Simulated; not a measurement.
# An interface of PIr2 on CdF2, part 2 of 3

This session takes CdF2 and sets out to strain PIr2 to the base's plane, then build the interface, and read its line-up and energy.

DFT PBE+D3(BJ), scalar-relativistic, plane waves, PAW. The steps go on from the part before.

## (6) PIr2 strained to the base's plane

The (111) plane of PIr2 is fitted to the (111) plane of CdF2, a strain of -1.7 % along x and -1.7 % along y; the third vector and the atoms relax.

The input, input.yaml:

```yaml
crystal:
  lattice:
    - [3.849829962, 0.0, 0.0]
    - [-1.924914981, 3.3340505473, 0.0]
    - [1.924914981, 1.1113501824, 3.2626607475]
  atoms:
    - { symbol: P, position: [0.0, 0.0, 0.0] }
    - { symbol: Ir, position: [0.5, 0.75, 0.75] }
    - { symbol: Ir, position: [0.5, 0.25, 0.25] }
basis:
  ecutwfc: 420
kpoints:
  mp_grid: { grid: [9, 9, 11] }
hamiltonian:
  xc: pbe
  dispersion: d3bj
scf:
  occupations: { method: gaussian, width: 0.1 }
output:
  forces: true
  stress: true
  eigenvalues: true
relax:
  adjacent_minimum: "off"
  f_tol: 0.01
  max_steps: 50
  cell: { fix: [a, b, gamma], stress_tol: 0.1 }
```

Started as:

```sh
> dft run input.yaml --threads 2 --pin off --max-ram 6144MiB --backend cpu --events-out ev --progress --plain --runs-dir out
```

Output:

```text
Warning: crystal.symmetry: narrowed to the stabiliser of the k-point mesh — unitary ops 12 → 4; excluded 8 operations that carry a point of the 9×9×11 mesh (shift [0, 0, 0]) off the mesh (the run samples exactly the mesh kpoints.mp_grid names, as under crystal.symmetry.detect: false, and its converged state has the mesh's symmetry, not the crystal's; ε∞, the Born charges and the force constants of a linear response (`dielectric:` by the response, `phonons.method: dfpt`) are averaged over those of the crystal's operations that the state keeps within a tolerance, where `mesh_tensors`, `unaveraged_element` or `gamma_mean_max_change_ev_ang2` stands beside them; a row that `dielectric.field_direction` solves alone is averaged likewise, with nothing beside; a Γ-centred mesh of equal divisions is mapped onto itself by every operation and keeps the whole group, as does a half-shifted one under kpoints.further_shifts: images)
Warning: RAYON_NUM_THREADS=2 ignored (pool sized by the plan → 2); use --threads N
Engine: dft, x86_64-unknown-linux-gnu
Pseudopotentials: kind: paw
Pseudopotential: P, paw, valence charge 5, recommended cutoff 420 eV (normal), P.paw
Pseudopotential: Ir, paw, valence charge 17, recommended cutoff 420 eV (normal), Ir.paw
Functional definition: PBE
  parameter kappa = 0.804
  parameter beta = 0.06672455060314922
  exchange = pbe_x(kappa = kappa, mu = beta*pi^2/3)
  correlation = pbe_c(beta = beta)
Crystal: 3 atoms, lattice volume = 41.878 Å³
Basis set: ecut = 420 eV, 839 PW (Γ), exchange–correlation on 54×54×54 points (8 copies of the dense FFT grid, shifted against one another)
Bands: 24, of which v1, the nominal top of the filled ones, is band 20 counted from 1 (19 counted from 0)
Symmetry: 4 space group operations
k-points: 250 of 891
Non-local potential: P, projectors of the file, l = 0: 2, l = 1: 2, l = 2: 2
Non-local potential: Ir, projectors of the file, l = 0: 3, l = 1: 2, l = 2: 2, l = 3: 1
PAW form: soft (Blöchl's): semilocal exchange-correlation on the pseudo side does not see the compensation charge
PAW one-centre angular grid: P, 110 points (default); XC on 64 Gauss nodes
PAW one-centre angular grid: Ir, 590 points (default); XC on 64 Gauss nodes
Initial density: superposition of atomic densities (neutral atoms: chi_scale 0, normalization atom), corrected by the library's trained network
Initial wavefunctions: pseudopotential atomic-orbital guess
Functional: x = pbe(κ = 0.804, μ = 0.2195149727645171), c = pbe(β = 0.06672455060314922)
SCF iter   1: F=—  HF=-24629.414193 eV  |F-HF|=—  |Δ(HF+E_count)|=         —  Δρ=3.91e-3  dr2=3.09e-3  ethr=1.77e-3  ⟨swp⟩=5.1  Hψ=25703  notcnv=0
preconditioner: auto → Kerker (q_TF=auto, 2.696 Å⁻¹)  [metal: Δε(μ)=0.019 eV  Ē_g=8.716 eV  σ=0.100 eV  W_gap=0.11  n_scr=14 (ndim 8)  ℏωp=27.5 eV  f_vac=0.002  D(μ)=0.45/eV (n_scr^D=0)]
SCF iter   2: F=—  HF=-24629.414739 eV  |F-HF|=—  |Δ(HF+E_count)|=   5.47e-4  Δρ=2.07e-3  dr2=6.95e-4  ethr=7.91e-6  ⟨swp⟩=2.0  Hψ=10886  notcnv=0
SCF iter   3: F=—  HF=-24629.414969 eV  |F-HF|=—  |Δ(HF+E_count)|=   2.30e-4  Δρ=3.95e-4  dr2=6.34e-5  ethr=1.78e-6  ⟨swp⟩=2.3  Hψ=8263  notcnv=0
SCF iter   4: F=—  HF=-24629.414966 eV  |F-HF|=—  |Δ(HF+E_count)|=   3.54e-6  Δρ=1.14e-4  dr2=6.50e-6  ethr=1.63e-7  ⟨swp⟩=2.0  Hψ=8222  notcnv=0
SCF iter   5: F=—  HF=-24629.414967 eV  |F-HF|=—  |Δ(HF+E_count)|=   8.44e-7  Δρ=2.96e-5  dr2=3.78e-7  ethr=1.67e-8  ⟨swp⟩=2.0  Hψ=8446  notcnv=0
SCF iter   6: F=-24629.414967 eV  HF=-24629.414967 eV  |F-HF|=2.31e-9  |Δ(HF+E_count)|=   1.53e-7  Δρ=6.73e-6  dr2=2.16e-8  ethr=2.56e-10  ⟨swp⟩=6.0  Hψ=23372  notcnv=0
SCF 1 converged in 6 iterations: F = -24629.414967 eV  dr2 = 2.16e-8
relax step   1: F+E_penalty+E_count = -24629.41496678 eV  Δ(F+E_penalty+E_count) = +0.000e0 eV  max|allowed force component| = 1.521e-1 eV/Å  Δτ_max = 0.0000 Å  P = +4.439 GPa  Ω = 41.878 Å³  fix = [a, b, gamma]  reactions: a +6.788, b +4.557 GPa; gamma -1.288 GPa/rad  (6 SCF iters, dr2 threshold 1.00e-7 eV, accepted)
Crystal: 3 atoms, lattice volume = 42.158 Å³
Initial density: handed on by an earlier stage of this run
Initial wavefunctions: those handed on with the density
iter 1 solved again at ethr=2.50e-6 eV; its pass at ethr=3.10e-3 eV (dr2=9.73e-4 eV) is discarded
SCF iter   1: F=—  HF=-24629.416584 eV  |F-HF|=—  |Δ(HF+E_count)|=         —  Δρ=1.94e-3  dr2=9.79e-4  ethr=2.50e-6  ⟨swp⟩=2.1  Hψ=34251  notcnv=0
preconditioner: auto → Kerker (q_TF=auto, 2.693 Å⁻¹)  [metal: Δε(μ)=0.011 eV  Ē_g=8.645 eV  σ=0.100 eV  W_gap=0.06  n_scr=14 (ndim 8)  ℏωp=27.4 eV  f_vac=0.001  D(μ)=0.46/eV (n_scr^D=0)]
SCF iter   2: F=—  HF=-24629.416409 eV  |F-HF|=—  |Δ(HF+E_count)|=   1.76e-4  Δρ=1.10e-3  dr2=3.71e-4  ethr=2.50e-6  ⟨swp⟩=1.0  Hψ=6000  notcnv=0
SCF iter   3: F=—  HF=-24629.416303 eV  |F-HF|=—  |Δ(HF+E_count)|=   1.06e-4  Δρ=1.26e-4  dr2=5.61e-6  ethr=9.53e-7  ⟨swp⟩=2.0  Hψ=8788  notcnv=0
SCF iter   4: F=—  HF=-24629.416304 eV  |F-HF|=—  |Δ(HF+E_count)|=   1.37e-6  Δρ=2.79e-5  dr2=4.94e-7  ethr=1.44e-8  ⟨swp⟩=2.1  Hψ=8493  notcnv=0
iter 5 did not close the SCF: its close was put off for the readings that it lacked (scf_convergence_deferred on its scf_iter line)
SCF iter   5: F=-24629.416304 eV  HF=-24629.416304 eV  |F-HF|=1.20e-8  |Δ(HF+E_count)|=   1.13e-7  Δρ=9.70e-6  dr2=5.92e-8  ethr=1.27e-9  ⟨swp⟩=2.1  Hψ=8507  notcnv=0
SCF iter   6: F=-24629.416304 eV  HF=-24629.416304 eV  |F-HF|=1.56e-9  |Δ(HF+E_count)|=   2.20e-8  Δρ=2.73e-6  dr2=3.34e-9  ethr=1.52e-10  ⟨swp⟩=2.1  Hψ=20139  notcnv=0
SCF 2 converged in 6 iterations: F = -24629.416304 eV  dr2 = 3.34e-9
relax step   2: F+E_penalty+E_count = -24629.41630448 eV  Δ(F+E_penalty+E_count) = -1.338e-3 eV  max|allowed force component| = 1.451e-1 eV/Å  Δτ_max = 0.0110 Å  P = +2.304 GPa  Ω = 42.158 Å³  energy of the carried Pulay correction = -1.271e-4 eV  fix = [a, b, gamma]  reactions: a +4.423, b +2.825 GPa; gamma -0.923 GPa/rad  (6 SCF iters, dr2 threshold 3.00e-7 eV, accepted)
Crystal: 3 atoms, lattice volume = 42.086 Å³
iter 1 solved again at ethr=4.55e-7 eV; its pass at ethr=3.10e-3 eV (dr2=1.77e-4 eV) is discarded
SCF iter   1: F=—  HF=-24629.417199 eV  |F-HF|=—  |Δ(HF+E_count)|=         —  Δρ=8.05e-4  dr2=1.75e-4  ethr=4.55e-7  ⟨swp⟩=2.8  Hψ=29897  notcnv=0
preconditioner: auto → Kerker (q_TF=auto, 2.694 Å⁻¹)  [metal: Δε(μ)=0.022 eV  Ē_g=8.663 eV  σ=0.100 eV  W_gap=0.13  n_scr=14 (ndim 8)  ℏωp=27.5 eV  f_vac=0.001  D(μ)=0.46/eV (n_scr^D=0)]
SCF iter   2: F=—  HF=-24629.417167 eV  |F-HF|=—  |Δ(HF+E_count)|=   3.23e-5  Δρ=4.53e-4  dr2=6.46e-5  ethr=4.50e-7  ⟨swp⟩=1.0  Hψ=6000  notcnv=0
SCF iter   3: F=—  HF=-24629.417146 eV  |F-HF|=—  |Δ(HF+E_count)|=   2.04e-5  Δρ=4.81e-5  dr2=9.35e-7  ethr=1.66e-7  ⟨swp⟩=2.0  Hψ=8830  notcnv=0
iter 4 did not close the SCF: its close was put off for the readings that it lacked (scf_convergence_deferred on its scf_iter line)
SCF iter   4: F=-24629.417146 eV  HF=-24629.417146 eV  |F-HF|=7.71e-9  |Δ(HF+E_count)|=   1.56e-7  Δρ=1.07e-5  dr2=3.74e-8  ethr=2.40e-9  ⟨swp⟩=2.0  Hψ=8859  notcnv=0
iter 5 did not close the SCF: its close was put off for the readings that it lacked (scf_convergence_deferred on its scf_iter line)
SCF iter   5: F=-24629.417146 eV  HF=-24629.417146 eV  |F-HF|=1.43e-9  |Δ(HF+E_count)|=   1.08e-8  Δρ=3.27e-6  dr2=7.38e-9  ethr=9.60e-11  ⟨swp⟩=2.6  Hψ=8911  notcnv=0
SCF iter   6: F=-24629.417146 eV  HF=-24629.417146 eV  |F-HF|=2.04e-10  |Δ(HF+E_count)|=   2.41e-9  Δρ=9.64e-7  dr2=5.06e-10  ethr=1.89e-11  ⟨swp⟩=1.9  Hψ=17147  notcnv=0
SCF 3 converged in 6 iterations: F = -24629.417146 eV  dr2 = 5.06e-10
relax step   3: F+E_penalty+E_count = -24629.41714612 eV  Δ(F+E_penalty+E_count) = -8.416e-4 eV  max|allowed force component| = 2.155e-2 eV/Å  Δτ_max = 0.0047 Å  P = +2.857 GPa  Ω = 42.086 Å³  energy of the carried Pulay correction = -9.464e-5 eV  fix = [a, b, gamma]  reactions: a +5.016, b +3.306 GPa; gamma -0.987 GPa/rad  (6 SCF iters, dr2 threshold 3.00e-7 eV, accepted)
Crystal: 3 atoms, lattice volume = 42.109 Å³
iter 1 solved again at ethr=2.13e-8 eV; its pass at ethr=3.10e-3 eV (dr2=8.31e-6 eV) is discarded
SCF iter   1: F=—  HF=-24629.417177 eV  |F-HF|=—  |Δ(HF+E_count)|=         —  Δρ=1.67e-4  dr2=8.82e-6  ethr=2.13e-8  ⟨swp⟩=3.2  Hψ=31155  notcnv=0
preconditioner: auto → Kerker (q_TF=auto, 2.694 Å⁻¹)  [metal: Δε(μ)=0.022 eV  Ē_g=8.658 eV  σ=0.100 eV  W_gap=0.12  n_scr=14 (ndim 8)  ℏωp=27.4 eV  f_vac=0.001  D(μ)=0.46/eV (n_scr^D=0)]
SCF iter   2: F=—  HF=-24629.417176 eV  |F-HF|=—  |Δ(HF+E_count)|=   1.14e-6  Δρ=9.57e-5  dr2=3.29e-6  ethr=2.13e-8  ⟨swp⟩=1.0  Hψ=6000  notcnv=0
iter 3 did not close the SCF: its close was put off for the readings that it lacked (scf_convergence_deferred on its scf_iter line)
SCF iter   3: F=-24629.417175 eV  HF=-24629.417175 eV  |F-HF|=9.34e-9  |Δ(HF+E_count)|=   1.01e-6  Δρ=1.03e-5  dr2=3.90e-8  ethr=8.45e-9  ⟨swp⟩=2.0  Hψ=8856  notcnv=0
iter 4 did not close the SCF: its close was put off for the readings that it lacked (scf_convergence_deferred on its scf_iter line)
SCF iter   4: F=-24629.417175 eV  HF=-24629.417175 eV  |F-HF|=5.17e-10  |Δ(HF+E_count)|=   3.83e-9  Δρ=2.36e-6  dr2=3.04e-9  ethr=1.00e-10  ⟨swp⟩=2.0  Hψ=8720  notcnv=0
iter 5 did not close the SCF: its close was put off for the readings that it lacked (scf_convergence_deferred on its scf_iter line)
SCF iter   5: F=-24629.417175 eV  HF=-24629.417175 eV  |F-HF|=9.82e-11  |Δ(HF+E_count)|=  7.64e-10  Δρ=8.41e-7  dr2=5.01e-10  ethr=7.81e-12  ⟨swp⟩=2.2  Hψ=7674  notcnv=0
SCF iter   6: F=-24629.417175 eV  HF=-24629.417175 eV  |F-HF|=1.09e-11  |Δ(HF+E_count)|=  1.64e-10  Δρ=2.25e-7  dr2=2.28e-11  ethr=1.28e-12  ⟨swp⟩=1.0  Hψ=15562  notcnv=0
SCF 4 converged in 6 iterations: F = -24629.417175 eV  dr2 = 2.28e-11
relax step   4: F+E_penalty+E_count = -24629.41717484 eV  Δ(F+E_penalty+E_count) = -2.872e-5 eV  max|allowed force component| = 3.170e-3 eV/Å  Δτ_max = 0.0007 Å  P = +2.702 GPa  Ω = 42.109 Å³  energy of the carried Pulay correction = -1.051e-4 eV  fix = [a, b, gamma]  reactions: a +4.855, b +3.190 GPa; gamma -0.961 GPa/rad  (6 SCF iters, dr2 threshold 1.55e-7 eV, accepted)
Initial wavefunctions: pseudopotential atomic-orbital guess (no wavefunctions were taken with the density)
iter 1 solved again at ethr=1.80e-7 eV; its pass at ethr=3.10e-3 eV (dr2=7.02e-5 eV) is discarded
SCF iter   1: F=—  HF=-24629.417269 eV  |F-HF|=—  |Δ(HF+E_count)|=         —  Δρ=2.07e-5  dr2=2.28e-8  ethr=1.80e-7  ⟨swp⟩=3.3  Hψ=42213  notcnv=0
eigensolver tolerance schedule: the retry pair's looser diagonalisation over-reported the residual by 3078.42 of it (diagonalisation noise at 0.22 of the residual, at the tolerance the schedule requests for it); recorded, not acted on — ethr = c·dr2/N_el stays at c = 1.0e-1
SCF iter   2: F=—  HF=-24629.417269 eV  |F-HF|=—  |Δ(HF+E_count)|=   5.19e-8  Δρ=1.07e-5  dr2=5.65e-9  ethr=5.85e-11  ⟨swp⟩=2.8  Hψ=12038  notcnv=0
iter 3 did not close the SCF: its close was put off for the readings that it lacked (scf_convergence_deferred on its scf_iter line)
SCF iter   3: F=-24629.417269 eV  HF=-24629.417269 eV  |F-HF|=6.55e-11  |Δ(HF+E_count)|=   5.57e-8  Δρ=5.72e-7  dr2=3.20e-11  ethr=1.45e-11  ⟨swp⟩=2.6  Hψ=10791  notcnv=0
iter 4 did not close the SCF: its close was put off for the readings that it lacked (scf_convergence_deferred on its scf_iter line)
SCF iter   4: F=-24629.417269 eV  HF=-24629.417269 eV  |F-HF|=2.18e-11  |Δ(HF+E_count)|=  6.55e-11  Δρ=8.76e-8  dr2=2.21e-12  ethr=1.00e-12  ⟨swp⟩=1.0  Hψ=6000  notcnv=0
iter 5 did not close the SCF: its close was put off for the readings that it lacked (scf_convergence_deferred on its scf_iter line)
SCF iter   5: F=-24629.417269 eV  HF=-24629.417269 eV  |F-HF|=3.64e-12  |Δ(HF+E_count)|=  7.28e-12  Δρ=1.78e-8  dr2=1.92e-13  ethr=1.00e-12  ⟨swp⟩=1.0  Hψ=6000  notcnv=0
iter 6 did not close the SCF: its close was put off for the readings that it lacked (scf_convergence_deferred on its scf_iter line)
SCF iter   6: F=-24629.417269 eV  HF=-24629.417269 eV  |F-HF|=7.28e-12  |Δ(HF+E_count)|=  1.82e-11  Δρ=7.19e-9  dr2=3.71e-14  ethr=1.00e-12  ⟨swp⟩=1.0  Hψ=6000  notcnv=0
SCF iter   7: F=-24629.417269 eV  HF=-24629.417269 eV  |F-HF|=7.28e-12  |Δ(HF+E_count)|=  1.46e-11  Δρ=1.88e-9  dr2=1.64e-15  ethr=1.00e-12  ⟨swp⟩=1.9  Hψ=13869  notcnv=0
SCF 5 converged in 7 iterations: F = -24629.417269 eV  dr2 = 1.64e-15
relax step   5: F+E_penalty+E_count = -24629.41726856 eV  Δ(F+E_penalty+E_count) = -9.373e-5 eV  max|allowed force component| = 3.157e-3 eV/Å  Δτ_max = 0.0000 Å  P = +2.699 GPa  Ω = 42.109 Å³  fix = [a, b, gamma]  reactions: a +4.854, b +3.190 GPa; gamma -0.961 GPa/rad  stress off target by 5.35e-2 GPa on what of the cell is left free  SCF on the basis re-selected at this cell (its energy is not comparable with the rows above)  (7 SCF iters)
basis re-selected at this cell: Δ(F+E_penalty+E_count) = -9.373e-5 eV, ΔP = -0.002 GPa vs the last step (what re-selecting the basis moved, of the pressure what is left beyond the Pulay correction that the steps carried, after the strain that the cell walked since its last selection, with what the two solves' SCF thresholds leave and, on support functions, any second-order correction that the steps lacked; it is no measure of the basis error at this ecutwfc). This SCF's stress stands 5.35e-2 GPa from its target on what of the cell is left free (relax.cell.stress_tol is 1.00e-1 GPa) and its largest allowed force component is 3.16e-3 eV/Å (relax.f_tol is 1.00e-2 eV/Å): within both
SCF converged after 7 iterations
Free energy (F): -24629.417269 eV
Harris-Foulkes:  -24629.417269 eV  (|F-HF|=7.28e-12)
Internal energy: -24629.414984 eV  (E = F + TS)
E sigma→0 (E₀):  -24629.416126 eV
Entropy (-TS):   -0.002284 eV (-0.761 meV/atom)
Fermi energy:    20.987419 eV
--- Per-component energies (eV) ---
  E_band       = -252.305549
  E_kinetic    = 1331.894987
  E_local      = -2851.062950  (includes V_loc(G=0)·N_el)
  E_nonlocal   = 177.323752
  E_hartree    = 1114.990798
  E_xc         = -602.238039
  E_vxc        = -667.441055  (∫ρ·V_xc dr)
  E_paw        = -19017.249317  (= ΣΔE_a)
  E_vpaw       = -473.002009  (= ΣTr[D̂ρ^β])
  E_aug_tail   = 0.000131  (compensation charges beyond the density's cutoff)
  E_ewald      = -4781.104507
  E_disp       = -1.969840  (pairwise vdW)
  E_smearing   = -0.002284  (= −TS)
  E_closure    = -0.000000  (closes the sum)
  Σ components = -24629.417269   (vs F -24629.417269, Δ=0.00e0)
--- Forces (eV/Å), atoms counted from 1 ---
  atom   1  P      0.00000000     0.00000000     0.00000000
  atom   2  Ir     0.00021332     0.00012316     0.00315736
  atom   3  Ir    -0.00021332    -0.00012316    -0.00315736
  max |Σ_I F_I| component: 0.00e0 eV/Å
--- Stress (GPa, compression-positive) ---
        4.039573       0.030239      -0.000050
        0.030239       4.004656      -0.000029
       -0.000050      -0.000029       0.053460
  P = ⅓ Tr σ = 2.6992 GPa (26.992 kbar)
--- Band table (eV; the first three rows and the last of 250) ---
  k-point 0: bands = ["-71.2732", "-71.2198", "-28.3624", "-28.3621", "-28.3396", "-28.0852", "-28.0843", "-28.0272", "6.3531", "13.1853", "13.2702", "13.2714", "14.9193", "14.9215", "20.2364", "20.2368", "20.4757", "21.4062", "22.5558", "22.5592", "25.2351", "25.3287", "25.4411", "25.4448"]
  k-point 1: bands = ["-71.2721", "-71.2209", "-28.3570", "-28.3567", "-28.3341", "-28.0911", "-28.0901", "-28.0345", "6.4534", "13.1481", "13.3385", "13.3397", "15.0134", "15.0155", "20.0799", "20.0802", "20.2572", "21.6258", "22.1408", "22.1429", "24.0657", "25.3871", "25.3894", "25.9389"]
  k-point 2: bands = ["-71.2689", "-71.2240", "-28.3413", "-28.3410", "-28.3181", "-28.1081", "-28.1072", "-28.0558", "6.7362", "13.0639", "13.5349", "13.5362", "15.2924", "15.2945", "19.6437", "19.6440", "19.6981", "21.2446", "21.2448", "21.9369", "22.7472", "25.4018", "25.4030", "26.4465"]
  k-point 249: bands = ["-71.2476", "-71.2453", "-28.3126", "-28.2729", "-28.2426", "-28.1996", "-28.1594", "-28.1207", "8.0449", "13.1953", "14.2783", "14.5176", "16.7664", "17.0896", "17.5134", "17.7547", "18.2515", "18.5710", "18.6894", "19.1592", "24.1979", "24.7412", "25.5489", "28.3793"]
--- Relaxed structure (4 steps of the walk, 4 accepted, 1 SCFs on fresh bases) ---
  F+E_penalty+E_count = -24629.41726856 eV   max|allowed force component| = 3.157e-3 eV/Å   (the final SCF, on the basis selected at the relaxed cell)
  cell:  # Å, volume = 42.1092 Å³
    - [3.849829860138787, -5.879544365838236e-8, 0.0008854986363403432]
    - [-1.9249149809877373, 3.33405054732124, 1.7031383624310834e-11]
    - [1.9256653570568099, 1.111783412249124, 3.281268129303409]
  atoms:
    - { symbol: P, position: [-1.181532913180023e-19, -5.907664565833666e-20, 1.7722993697766792e-19] }
    - { symbol: Ir, position: [0.5011770378714954, 0.750588518935748, 0.7482567371122679] }
    - { symbol: Ir, position: [0.49882296212850497, 0.24941148106425254, 0.2517432628877321] }
```

It took 15 s on 2 threads of Intel Xeon 6975P-C (Granite Rapids), shared host; peak memory 0.56 GiB.

The steps of the relaxation:

| step | energy from step 1 (eV/cell) | largest force component (eV/Å) | pressure (GPa) | volume (Å³) |
| --- | --- | --- | --- | --- |
| 1 | 0.0000 | 0.1521 | 4.44 | 41.88 |
| 2 | -0.0013 | 0.1451 | 2.30 | 42.16 |
| 3 | -0.0022 | 0.0216 | 2.86 | 42.09 |
| 4 | -0.0022 | 0.0032 | 2.70 | 42.11 |
| 5 | -0.0023 | 0.0032 | 2.70 | 42.11 |

Step 1 is the start. Step 5 repeats the geometry before it on a plane-wave basis chosen anew for that cell, so its energy need not be comparable with the rows above.

Lengths and angles in the start's conventional setting:

|  | before | after | change |
| --- | --- | --- | --- |
| a (Å) | 3.850 | 3.850 | 0.0 % |
| b (Å) | 3.850 | 3.850 | 0.0 % |
| c (Å) | 9.788 | 9.842 | +0.6 % |
| β (°) | 90.00 | 89.97 | 0.0 % |
| volume (Å³/atom) | 13.96 | 14.04 | +0.6 % |
| shortest distance (Å) | 2.368 | 2.371 | +0.1 % |
| space group (0.01 Å) | R-3m | R-3m | same |

The pressure that remains comes from the held plane.

## (7) Single point of the strained film

The input, input.yaml:

```yaml
crystal:
  lattice:
    - [3.8498298601, -5.88e-08, 0.0008854986]
    - [-1.924914981, 3.3340505473, 0.0]
    - [1.9256653571, 1.1117834122, 3.2812681293]
  atoms:
    - { symbol: P, position: [0.0, 0.0, 0.0] }
    - { symbol: Ir, position: [0.5011770379, 0.7505885189, 0.7482567371] }
    - { symbol: Ir, position: [0.4988229621, 0.2494114811, 0.2517432629] }
basis:
  ecutwfc: 420
kpoints:
  mp_grid: { grid: [9, 9, 11] }
hamiltonian:
  xc: pbe
  dispersion: d3bj
scf:
  occupations: { method: gaussian, width: 0.1 }
output:
  forces: true
  stress: true
  eigenvalues: true
```

Started as:

```sh
> dft run input.yaml --threads 2 --pin off --max-ram 6144MiB --backend cpu --events-out ev --progress --plain --runs-dir out
```

Output, cut to the lines that bear on the results:

```text
[...]
SCF converged after 6 iterations
Free energy (F): -24629.417269 eV
[...]
E sigma→0 (E₀):  -24629.416126 eV
Entropy (-TS):   -0.002284 eV (-0.761 meV/atom)
Fermi energy:    20.987445 eV
[...]
--- Forces (eV/Å), atoms counted from 1 ---
  atom   1  P      0.00000000     0.00000000     0.00000000
  atom   2  Ir     0.00021397     0.00012354     0.00317467
  atom   3  Ir    -0.00021397    -0.00012354    -0.00317467
[...]
--- Stress (GPa, compression-positive) ---
        4.039153       0.030229      -0.000042
        0.030229       4.004247      -0.000024
       -0.000042      -0.000024       0.053195
  P = ⅓ Tr σ = 2.6989 GPa (26.989 kbar)
--- Band table (eV; the first three rows and the last of 250) ---
[... band rows left out ...]
[...]
```

Wall time 2.7 s (2 threads of Intel Xeon 6975P-C (Granite Rapids), shared host); peak memory 0.52 GiB.

## (8) The interface cell

9 atoms of PIr2 (111) lie on 9 atoms of CdF2 (111), repeated as a superlattice. The planes that meet are F and Ir at one interface, F and Ir at the other. The film continues the base's lattice.

The stack as built. Layers, bottom to top:

```csv
plane,atoms per cell,height over the lowest (Å)
1,F,0.00
2,Cd,0.79
3,F,1.57
4,F,3.14
5,Cd,3.93
6,F,4.72
7,F,6.29
8,Cd,7.07
9,F,7.86
10,Ir,9.46
11,P,10.28
12,Ir,11.11
13,Ir,12.74
14,P,13.57
15,Ir,14.39
16,Ir,16.02
17,P,16.85
18,Ir,17.67
```

(Continued in part 3 of 3.)
